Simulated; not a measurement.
# Ni3S4: structure and electronic properties, part 4 of 4

The task, for Ni3S4: find the equilibrium cell and compute bands, density of states and charges.

DFT PBE, scalar-relativistic, plane waves, PAW. The steps go on from the part before.

## 5. Electronic structure at the relaxed geometry

input.yaml

```yaml
crystal:
  lattice:
    - [0.0, 4.7288974137, 4.7288974137]
    - [4.7288974137, 0.0, 4.7288974137]
    - [4.7288974137, 4.7288974137, 0.0]
  atoms:
    - { symbol: Ni, position: [0.75, 0.75, 0.75] }
    - { symbol: Ni, position: [0.5, 0.5, 0.5] }
    - { symbol: Ni, position: [0.125, 0.125, 0.125] }
    - { symbol: Ni, position: [0.625, 0.125, 0.125] }
    - { symbol: Ni, position: [0.125, 0.125, 0.625] }
    - { symbol: Ni, position: [0.125, 0.625, 0.125] }
    - { symbol: S, position: [0.8835960058, 0.8835960058, 0.8835960058] }
    - { symbol: S, position: [0.9007880175, 0.3664039942, 0.3664039942] }
    - { symbol: S, position: [0.8835960058, 0.8835960058, 0.3492119825] }
    - { symbol: S, position: [0.3664039942, 0.9007880175, 0.3664039942] }
    - { symbol: S, position: [0.3492119825, 0.8835960058, 0.8835960058] }
    - { symbol: S, position: [0.3664039942, 0.3664039942, 0.3664039942] }
    - { symbol: S, position: [0.8835960058, 0.3492119825, 0.8835960058] }
    - { symbol: S, position: [0.3664039942, 0.3664039942, 0.9007880175] }
basis:
  ecutwfc: 420
kpoints:
  mp_grid: { grid: [8, 8, 8] }
  band_path:
    path:
      - [[0.0, 0.0, 0.0], [0.5, 0.0, 0.5], [0.625, 0.25, 0.625]]
      - [[0.375, 0.375, 0.75], [0.0, 0.0, 0.0], [0.5, 0.5, 0.5], [0.5, 0.25, 0.75], [0.5, 0.0, 0.5]]
    npoints: 10
hamiltonian:
  xc: pbe
scf:
  occupations: { method: gaussian, width: 0.1 }
  n_extra_bands: 35
output:
  forces: true
  stress: true
  eigenvalues: true
  populations: true
  dos: { projected: true, de: 0.02, nscf_kmesh: { grid: [12, 12, 12] } }
  bader: false
  write_density: true
  write_potential: true
  elf: true
  volumetric_format: npy
```

Launch:

```
dft run input.yaml --threads 4 --pin off --max-ram 10240MiB --backend cpu --events-out ev --progress --plain --runs-dir out
```

Output:

```text
Warning: RAYON_NUM_THREADS=4 ignored (pool sized by the plan → 4); use --threads N
scf.n_extra_bands = 35 over 78 filled bands (N_el = 156.0): the run solves 113 bands
Engine: dft, aarch64-unknown-linux-gnu
Pseudopotentials: kind: paw
Pseudopotential: Ni, paw, valence charge 18, recommended cutoff 420 eV (normal), Ni.paw
Pseudopotential: S, paw, valence charge 6, recommended cutoff 420 eV (normal), S.paw
Functional definition: PBE
  parameter kappa = 0.804
  parameter beta = 0.06672455060314922
  exchange = pbe_x(kappa = kappa, mu = beta*pi^2/3)
  correlation = pbe_c(beta = beta)
Crystal: 14 atoms, lattice volume = 211.500 Å³
Basis set: ecut = 420 eV, 4111 PW (Γ), exchange–correlation on 90×90×90 points (8 copies of the dense FFT grid, shifted against one another)
Bands: 113, of which v1, the nominal top of the filled ones, is band 78 counted from 1 (77 counted from 0)
Symmetry: 48 space group operations
Space group: Fd-3m (ITA 227), of the structure as read, at distance tolerance 6.0e-5 Å
k-points: 29 of 512
Non-local potential: Ni, projectors of the file, l = 0: 3, l = 1: 2, l = 2: 3, l = 3: 1
Non-local potential: S, projectors of the file, l = 0: 2, l = 1: 2, l = 2: 2
PAW form: soft (Blöchl's): semilocal exchange-correlation on the pseudo side does not see the compensation charge
PAW one-centre angular grid: Ni, 590 points (default); XC on 64 Gauss nodes
PAW one-centre angular grid: S, 110 points (default); XC on 64 Gauss nodes
Initial density: superposition of atomic densities (neutral atoms: chi_scale 0, normalization atom), corrected by the library's trained network
Initial wavefunctions: pseudopotential atomic-orbital guess
Functional: x = pbe(κ = 0.804, μ = 0.2195149727645171), c = pbe(β = 0.06672455060314922)
SCF iter   1: F=—  HF=-42260.238321 eV  |F-HF|=—  |Δ(HF+E_count)|=         —  Δρ=9.41e-3  dr2=1.31e-1  ethr=1.77e-3  ⟨swp⟩=5.0  Hψ=12347  notcnv=0  defer=531
preconditioner: auto → Kerker (q_TF=auto, 2.593 Å⁻¹)  [metal: Δε(μ)=0.021 eV  Ē_g=11.229 eV  σ=0.100 eV  W_gap=0.12  n_scr=58 (ndim 8)  ℏωp=26.5 eV  f_vac=0.005  D(μ)=8.81/eV (n_scr^D=64)]
SCF iter   2: F=—  HF=-42260.229189 eV  |F-HF|=—  |Δ(HF+E_count)|=   9.13e-3  Δρ=3.41e-3  dr2=1.89e-2  ethr=8.41e-5  ⟨swp⟩=1.1  Hψ=3775  notcnv=0  defer=579
SCF iter   3: F=—  HF=-42260.228135 eV  |F-HF|=—  |Δ(HF+E_count)|=   1.05e-3  Δρ=5.55e-4  dr2=6.58e-4  ethr=1.21e-5  ⟨swp⟩=1.0  Hψ=2499  notcnv=0  defer=579
SCF iter   4: F=—  HF=-42260.228190 eV  |F-HF|=—  |Δ(HF+E_count)|=   5.52e-5  Δρ=1.61e-4  dr2=6.38e-5  ethr=4.22e-7  ⟨swp⟩=2.1  Hψ=4650  notcnv=0  defer=579
SCF iter   5: F=—  HF=-42260.228191 eV  |F-HF|=—  |Δ(HF+E_count)|=   8.04e-7  Δρ=1.18e-4  dr2=2.82e-5  ethr=4.09e-8  ⟨swp⟩=2.1  Hψ=3978  notcnv=0  defer=579
SCF iter   6: F=—  HF=-42260.228189 eV  |F-HF|=—  |Δ(HF+E_count)|=   1.73e-6  Δρ=3.97e-5  dr2=4.43e-6  ethr=1.81e-8  ⟨swp⟩=2.0  Hψ=3208  notcnv=0  defer=579
SCF iter   7: F=—  HF=-42260.228189 eV  |F-HF|=—  |Δ(HF+E_count)|=   2.81e-8  Δρ=7.69e-6  dr2=2.00e-7  ethr=2.84e-9  ⟨swp⟩=1.0  Hψ=2545  notcnv=0  defer=579
SCF iter   8: F=-42260.228189 eV  HF=-42260.228189 eV  |F-HF|=1.84e-8  |Δ(HF+E_count)|=   2.91e-8  Δρ=4.98e-6  dr2=5.95e-8  ethr=6.41e-11  ⟨swp⟩=15.4  Hψ=25310  notcnv=0
SCF 1 converged in 8 iterations: F = -42260.228189 eV  dr2 = 5.95e-8
NSCF: frozen V_eff on 62 k-points
NSCF: frozen V_eff on 72 k-points
SCF converged after 8 iterations
Free energy (F): -42260.228189 eV
Harris-Foulkes:  -42260.228189 eV  (|F-HF|=1.84e-8)
Internal energy: -42260.182733 eV  (E = F + TS)
E sigma→0 (E₀):  -42260.205461 eV
Entropy (-TS):   -0.045456 eV (-3.247 meV/atom)
Fermi energy:    10.786824 eV
--- Per-component energies (eV) ---
  E_band       = -2394.203494
  E_kinetic    = 2547.757092
  E_local      = -29401.423176  (includes V_loc(G=0)·N_el)
  E_nonlocal   = 4037.787678
  E_hartree    = 12480.415039
  E_xc         = -1285.825701
  E_vxc        = -1356.529144  (∫ρ·V_xc dr)
  E_paw        = -14576.284453  (= ΣΔE_a)
  E_vpaw       = -3182.595171  (= ΣTr[D̂ρ^β])
  E_aug_tail   = 0.003179  (compensation charges beyond the density's cutoff)
  E_ewald      = -16062.612390
  E_smearing   = -0.045456  (= −TS)
  E_closure    = -0.000000  (closes the sum)
  Σ components = -42260.228189   (vs F -42260.228189, Δ=0.00e0)
--- Forces (eV/Å), atoms counted from 1 ---
  atom   1  Ni     0.00000000    -0.00000000     0.00000000
  atom   2  Ni     0.00000000     0.00000000     0.00000000
  atom   3  Ni     0.00000000     0.00000000     0.00000000
  atom   4  Ni     0.00000000     0.00000000     0.00000000
  atom   5  Ni    -0.00000000     0.00000000     0.00000000
  atom   6  Ni     0.00000000     0.00000000     0.00000000
  atom   7  S      0.00443174     0.00443174     0.00443174
  atom   8  S     -0.00443174     0.00443174     0.00443174
  atom   9  S     -0.00443174    -0.00443174     0.00443174
  atom  10  S      0.00443174    -0.00443174     0.00443174
  atom  11  S      0.00443174    -0.00443174    -0.00443174
  atom  12  S     -0.00443174    -0.00443174    -0.00443174
  atom  13  S     -0.00443174     0.00443174    -0.00443174
  atom  14  S      0.00443174     0.00443174    -0.00443174
  max |Σ_I F_I| component: 1.73e-17 eV/Å
--- Stress (GPa, compression-positive) ---
       -0.007172      -0.000000       0.000000
       -0.000000      -0.007172       0.000000
        0.000000      -0.000000      -0.007172
  P = ⅓ Tr σ = -0.0072 GPa (-0.072 kbar)
--- Band table (eV; the first three rows and the last of 29) ---
  k-point 0: bands = ["-93.2783", "-93.2781", "-93.2781", "-93.2781", "-92.6559", "-92.6559", "-53.6792", "-53.6792", "-53.6791", "-53.6791", "-53.6791", "-53.6774", "-53.6774", "-53.6774", "-53.6533", "-53.6483", "-53.6483", "-53.6483", "-53.0620", "-53.0620", "-53.0620", "-53.0620", "-53.0620", "-53.0620", "-4.7233", "-2.8782", "-2.5246", "-2.5246", "-2.5246", "-2.2362", "-2.2362", "-2.2362", "3.0862", "3.7328", "3.7328", "3.7328", "4.0754", "4.7168", "4.7168", "6.1692", "6.1692", "6.3297", "6.3297", "6.3297", "6.6289", "6.6289", "6.6289", "6.8607", "6.8607", "6.8607", "7.8384", "7.8384", "8.1352", "8.1352", "8.1352", "8.1925", "8.3209", "8.3209", "8.3209", "8.5684", "8.5684", "8.5684", "8.6206", "8.6206", "8.6206", "8.6936", "8.6936", "8.7674", "8.7674", "8.7674", "9.0601", "9.0601", "9.0601", "9.1181", "9.1181", "11.2378", "11.2378", "11.2378", "11.8609", "11.8609", "11.8609", "12.1184", "12.1184", "12.1184", "12.2508", "12.2508", "14.4922", "14.4922", "14.4922", "15.3427", "15.8391", "16.2694", "16.2694", "16.2694", "16.6959", "17.3560", "17.3560", "17.8546", "17.8546", "17.8546", "18.7479", "18.7479", "18.7479", "19.1942", "19.1942", "20.0650", "20.0650", "20.0650", "23.2330", "23.2330", "23.2330", "23.2541", "24.3908"]
  k-point 1: bands = ["-93.2783", "-93.2781", "-93.2781", "-93.2781", "-92.6559", "-92.6559", "-53.6792", "-53.6792", "-53.6791", "-53.6791", "-53.6791", "-53.6775", "-53.6775", "-53.6774", "-53.6532", "-53.6485", "-53.6483", "-53.6483", "-53.0620", "-53.0620", "-53.0620", "-53.0620", "-53.0620", "-53.0620", "-4.6730", "-2.9236", "-2.5982", "-2.5199", "-2.5199", "-2.2479", "-2.2479", "-2.2335", "3.1870", "3.7974", "3.7974", "3.8617", "4.1484", "4.7601", "4.7601", "6.1371", "6.1371", "6.2822", "6.3391", "6.3391", "6.5889", "6.5889", "6.6084", "6.7427", "6.8592", "6.8592", "7.6258", "7.6258", "8.0381", "8.1848", "8.1848", "8.1904", "8.2812", "8.3343", "8.3343", "8.4556", "8.4556", "8.5580", "8.6205", "8.6443", "8.6443", "8.7569", "8.7569", "8.8643", "8.8801", "8.8801", "8.9951", "8.9951", "9.1000", "9.2311", "9.2311", "11.0182", "11.1699", "11.1699", "11.7624", "11.7624", "11.7742", "11.9044", "12.0651", "12.0651", "12.1847", "12.1847", "14.6379", "14.6594", "14.6594", "15.5984", "16.0265", "16.3833", "16.5359", "16.5359", "16.8965", "17.4142", "17.4142", "17.7616", "18.0591", "18.0591", "18.6278", "18.6278", "18.9554", "19.2345", "19.2345", "19.9008", "20.1894", "20.1894", "23.0956", "23.2349", "23.2691", "23.2691", "23.9343"]
  k-point 2: bands = ["-93.2783", "-93.2781", "-93.2781", "-93.2781", "-92.6559", "-92.6559", "-53.6792", "-53.6792", "-53.6791", "-53.6789", "-53.6789", "-53.6777", "-53.6777", "-53.6774", "-53.6528", "-53.6489", "-53.6484", "-53.6484", "-53.0620", "-53.0620", "-53.0620", "-53.0620", "-53.0620", "-53.0620", "-4.5280", "-3.1280", "-2.6661", "-2.5060", "-2.5060", "-2.2784", "-2.2784", "-2.2581", "3.4429", "3.9756", "3.9756", "4.1667", "4.3829", "4.8715", "4.8715", "6.0194", "6.0194", "6.1461", "6.3653", "6.3653", "6.4554", "6.5241", "6.5241", "6.5625", "6.7820", "6.7820", "7.3325", "7.3325", "7.6464", "8.1959", "8.1959", "8.2280", "8.2387", "8.2387", "8.3260", "8.4895", "8.4895", "8.5839", "8.6202", "8.6662", "8.6662", "8.7551", "8.7551", "8.8994", "8.8994", "8.9689", "9.1961", "9.1961", "9.2364", "9.3970", "9.3970", "10.5698", "10.9848", "10.9848", "11.4194", "11.4486", "11.4486", "11.5656", "11.8847", "11.8847", "12.1818", "12.1818", "14.9629", "15.1108", "15.1108", "16.0123", "16.4406", "16.7006", "17.0486", "17.0486", "17.3732", "17.6205", "17.6205", "17.8621", "18.2236", "18.2236", "18.7428", "18.7428", "19.5258", "19.5993", "19.6056", "19.6056", "20.4254", "20.4254", "22.4829", "22.6849", "22.6849", "22.7258", "23.2143"]
  k-point 28: bands = ["-93.2782", "-93.2782", "-93.2781", "-93.2781", "-92.6559", "-92.6559", "-53.6791", "-53.6791", "-53.6787", "-53.6787", "-53.6783", "-53.6783", "-53.6779", "-53.6779", "-53.6508", "-53.6508", "-53.6484", "-53.6484", "-53.0620", "-53.0620", "-53.0620", "-53.0620", "-53.0620", "-53.0620", "-3.7405", "-3.7405", "-3.0179", "-3.0179", "-2.2762", "-2.2762", "-2.2439", "-2.2439", "4.5846", "4.5846", "4.5923", "4.5923", "5.2970", "5.2970", "5.4355", "5.4355", "5.5020", "5.5020", "5.9523", "5.9523", "6.2516", "6.2516", "6.4427", "6.4427", "6.5897", "6.5897", "7.0349", "7.0349", "7.6333", "7.6333", "7.7105", "7.7105", "8.4223", "8.4223", "8.4350", "8.4350", "8.5943", "8.5943", "8.6578", "8.6578", "8.6821", "8.6821", "8.8698", "8.8698", "9.1764", "9.1764", "9.2601", "9.2601", "9.6952", "9.6952", "9.9515", "9.9515", "10.1143", "10.1143", "10.8868", "10.8868", "11.1532", "11.1532", "11.3450", "11.3450", "11.8882", "11.8882", "16.8512", "16.8512", "17.1873", "17.1873", "17.7366", "17.7366", "17.8610", "17.8610", "18.4604", "18.4604", "18.6607", "18.6607", "18.8553", "18.8553", "19.4374", "19.4374", "19.6419", "19.6419", "19.7231", "19.7231", "20.1756", "20.1756", "20.4128", "20.4128", "21.1937", "21.1937", "21.9315"]
--- Löwdin populations: 14 sites ---
  site symbol       q [e]
     0     Ni     17.3956
     1     Ni     17.3956
     2     Ni     17.3139
     3     Ni     17.3139
     4     Ni     17.3139
     5     Ni     17.3139
     6      S      6.3090
     7      S      6.3090
     8      S      6.3090
     9      S      6.3090
    10      S      6.3090
    11      S      6.3090
    12      S      6.3090
    13      S      6.3090
  spilling = 0.009495 (of n_electrons = 156.000000)
```

It took 59 s on 4 threads of an Arm CPU, shared host; peak memory 1.5 GiB.

Per atom:

```tsv
atom	Löwdin electrons
Ni1	17.40
Ni2	17.40
Ni3	17.31
Ni4	17.31
Ni5	17.31
Ni6	17.31
S7	6.31
S8	6.31
S9	6.31
S10	6.31
S11	6.31
S12	6.31
S13	6.31
S14	6.31
```

The Löwdin counts miss 1.48 of the 156 electrons, which the atomic orbitals do not span, so they are no charges.

bands.tsv at the labelled points (eV, zero at the Fermi level; the bands nearest the Fermi level):

```tsv
point	band 75	band 76	band 77	band 78	band 79	band 80	band 81	band 82
Γ	-1.67	0.45	0.45	0.45	1.07	1.07	1.07	1.33
X	-0.94	-0.94	-0.78	-0.78	-0.09	-0.09	0.26	0.26
U	-1.04	-0.82	-0.81	-0.52	-0.01	0.17	0.24	0.56
K	-1.04	-0.82	-0.81	-0.52	-0.01	0.17	0.24	0.56
Γ	-1.67	0.45	0.45	0.45	1.07	1.07	1.07	1.33
L	-0.77	-0.74	-0.49	-0.49	-0.11	0.36	0.36	0.48
W	-0.83	-0.83	-0.67	-0.67	0.10	0.10	0.37	0.37
X	-0.94	-0.94	-0.78	-0.78	-0.09	-0.09	0.26	0.26
```

Counts of states by energy window (eV from the Fermi level), total and by projection:

| from | to | total | Ni 3d | S 3p |
| --- | --- | --- | --- | --- |
| -7 | -6 | 8.14 | 1.02 | 5.88 |
| -6 | -5 | 8.35 | 2.03 | 5.85 |
| -5 | -4 | 18.40 | 8.32 | 9.57 |
| -4 | -3 | 7.81 | 3.55 | 3.85 |
| -3 | -2 | 25.17 | 20.31 | 4.15 |
| -2 | -1 | 16.37 | 12.75 | 2.73 |
| -1 | 0 | 7.09 | 3.79 | 2.83 |
| 0 | 1 | 11.49 | 4.97 | 5.90 |
| 1 | 2 | 4.61 | 1.67 | 2.83 |
| 2 | 3 | 0.00 | 0.00 | 0.00 |
| 3 | 4 | 0.14 | 0.01 | 0.02 |
| 4 | 5 | 1.90 | 0.07 | 0.23 |
| 5 | 6 | 5.57 | 0.12 | 0.58 |

Below -7 eV lie 65 or so more states.

Density in a lattice plane of the grid's cell (edges 6.69 and 6.69 Å, at 0.349 of the third edge), which holds S.

Ten even steps from '0' (0.05 e/Å³) to '9' (1.14 e/Å³):
```
311124895698421124898897
631013695159631012696159
841001379779741001378438
842000125899741000136999
641000002456531000012578
321000000123321000000133
111000000112321100000011
111001111113453211111111
111112333223565322233321
211124677643345433577763
421125899996322223699898
842124895488521112598448
962112586259731001369625
963111258889741000126998
853100124688631000002578
432100011244421000000134
221111111112211000000011
111112222111111001111111
111123565432111112343321
111125899974211124688753
```
Columns run along the first of these edges and rows up along the second, over one cell in 24 and 20 even steps from the bottom left corner. Atoms in the plane (fractional): S at (0.90, 0.37), S at (0.37, 0.37), S at (0.88, 0.88), S at (0.37, 0.90).

ELF in the same plane.

Values, 12 rows by 12 columns:
```
0.84 0.26 0.38 0.84 0.18 0.34 0.84 0.26 0.38 0.85 0.25 0.40
0.78 0.52 0.11 0.62 0.77 0.55 0.83 0.50 0.11 0.63 0.66 0.25
0.85 0.55 0.06 0.12 0.58 0.80 0.79 0.49 0.07 0.12 0.63 0.85
0.52 0.30 0.08 0.07 0.14 0.23 0.23 0.22 0.11 0.07 0.11 0.38
0.15 0.15 0.30 0.53 0.45 0.19 0.18 0.17 0.22 0.49 0.50 0.26
0.42 0.15 0.54 0.85 0.83 0.72 0.19 0.18 0.23 0.79 0.83 0.84
0.82 0.28 0.40 0.81 0.24 0.68 0.72 0.19 0.23 0.80 0.55 0.34
0.62 0.55 0.16 0.64 0.43 0.24 0.83 0.45 0.14 0.58 0.77 0.18
0.81 0.58 0.14 0.20 0.64 0.81 0.85 0.53 0.07 0.12 0.62 0.84
0.54 0.33 0.14 0.14 0.16 0.40 0.54 0.30 0.08 0.06 0.11 0.38
0.15 0.15 0.33 0.58 0.55 0.28 0.15 0.15 0.30 0.55 0.52 0.26
0.39 0.15 0.54 0.81 0.62 0.82 0.42 0.15 0.52 0.85 0.78 0.84
```
Columns run along the first of these edges and rows up along the second, over one cell in 12 and 12 even steps from the bottom left corner. Atoms in the plane (fractional): S at (0.90, 0.37), S at (0.37, 0.37), S at (0.88, 0.88), S at (0.37, 0.90).

Both are smooth fields of the valence electrons: close to the nuclei they are not physical.

The highest ELF values outside the cores: 0.89 on the S–Ni line, 0.8 Å from S; 0.89 in the shell around S, 0.7 Å from S.

## 6. What came out

The summary covers parts 1 to 4. Changes of volume or cell count from the first structure of part 1.

| quantity | value |
| --- | --- |
| relaxed cell (conventional) | a = 9.458 Å, b = 9.458 Å, c = 9.458 Å, α = 90.00°, β = 90.00°, γ = 90.00° |
| space group (0.01 Å) | Fd-3m (No. 227) |
| volume | 15.11 Å³/atom |
| formation energy (elements from runs with the same settings, not shown) | -0.39 eV/atom |
| gap | none (metal) |
| states at the Fermi level | 9.48 per eV per cell |

The cell shrank by 5.9 % in volume on relaxing. That is more than thermal expansion of the reported cell explains. There is no gap at this level. Of the projected weight within 0.25 eV of the Fermi level, the largest part is Ni 3d (49 %) and S 3p (45 %). A spin-polarised run here lost its starting moments, which speaks against magnetism, though one start doesn't rule it out.
